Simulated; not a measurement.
# Cu3Sn: the cost of one run

Method: DFT PBE, scalar-relativistic, plane waves, PAW.

## 1. Starting point

Symmetry: Pmmn, No. 59, orthorhombic system. The conventional cell has a = 4.310 Å, b = 5.537 Å, c = 4.905 Å, α = 90.00°, β = 90.00°, γ = 90.00°. Cu (site symmetry mm2) has 6 Cu at 2.60 to 2.64 Å and 4 Sn at 2.78 to 2.79 Å as nearest neighbours. Cu (site symmetry m) is surrounded by 7 Cu at 2.60 to 2.81 Å and 4 Sn at 2.74 to 2.81 Å. Sn (site symmetry mm2) has 12 Cu at 2.74 to 2.81 Å as nearest neighbours.

Coordinates:

```cif
data_structure
_symmetry_space_group_name_H-M 'P 1'
_symmetry_Int_Tables_number 1
_cell_length_a 4.3099
_cell_length_b 5.5375
_cell_length_c 4.9048
_cell_angle_alpha 90.000
_cell_angle_beta 90.000
_cell_angle_gamma 90.000
_cell_volume 117.06
loop_
_atom_site_label
_atom_site_type_symbol
_atom_site_fract_x
_atom_site_fract_y
_atom_site_fract_z
_atom_site_occupancy
Cu1 Cu 0.50000 0.00000 0.29303 1
Cu2 Cu 0.00000 0.50000 0.70697 1
Cu3 Cu 0.00000 0.24596 0.15311 1
Cu4 Cu 0.00000 0.75404 0.15311 1
Cu5 Cu 0.50000 0.74596 0.84689 1
Cu6 Cu 0.50000 0.25404 0.84689 1
Sn1 Sn 0.00000 0.00000 0.65299 1
Sn2 Sn 0.50000 0.50000 0.34701 1
```

At a tolerance of 0.05 Å it has space group Pmmn (No. 59); it has 14.63 Å³/atom, an uncorrected energy of +0.01 eV/atom over the elements.

## 2. Bands, states and charges

Contents of input.yaml:

```yaml
crystal:
  lattice:
    - [4.3098815629, 0.0, 0.0]
    - [0.0, 5.5374522649, 0.0]
    - [0.0, 0.0, 4.904753784]
  atoms:
    - { symbol: Cu, position: [0.5, 0.0, 0.2930285296] }
    - { symbol: Cu, position: [0.0, 0.5, 0.7069714704] }
    - { symbol: Cu, position: [0.0, 0.2459597581, 0.153112897] }
    - { symbol: Cu, position: [0.0, 0.7540402419, 0.153112897] }
    - { symbol: Cu, position: [0.5, 0.7459597581, 0.846887103] }
    - { symbol: Cu, position: [0.5, 0.2540402419, 0.846887103] }
    - { symbol: Sn, position: [0.0, 0.0, 0.6529912907] }
    - { symbol: Sn, position: [0.5, 0.5, 0.3470087093] }
basis:
  ecutwfc: 420
kpoints:
  mp_grid: { grid: [10, 8, 8] }
  band_path:
    path:
      - [[0.0, 0.0, 0.0], [0.5, 0.0, 0.0], [0.5, 0.5, 0.0], [0.0, 0.5, 0.0], [0.0, 0.0, 0.0], [0.0, 0.0, 0.5], [0.5, 0.0, 0.5], [0.5, 0.5, 0.5], [0.0, 0.5, 0.5], [0.0, 0.0, 0.5]]
      - [[0.5, 0.0, 0.0], [0.5, 0.0, 0.5]]
      - [[0.0, 0.5, 0.0], [0.0, 0.5, 0.5]]
      - [[0.5, 0.5, 0.0], [0.5, 0.5, 0.5]]
    npoints: 14
hamiltonian:
  xc: pbe
scf:
  occupations: { method: gaussian, width: 0.1 }
  n_extra_bands: 20
output:
  forces: true
  stress: true
  eigenvalues: true
  populations: true
  dos: { projected: true, de: 0.02, nscf_kmesh: { grid: [12, 10, 10] } }
  bader: true
```

Run with:

```
> dft run input.yaml --threads 1 --pin off --max-ram 2560MiB --backend cpu --events-out ev --progress --plain --runs-dir out
```

**Question.** How long does this run take on 1 thread of Intel Xeon 6975P-C (Granite Rapids), shared host, and how much memory does it need?

About 2.9 min, with a peak of 1.8 GiB.
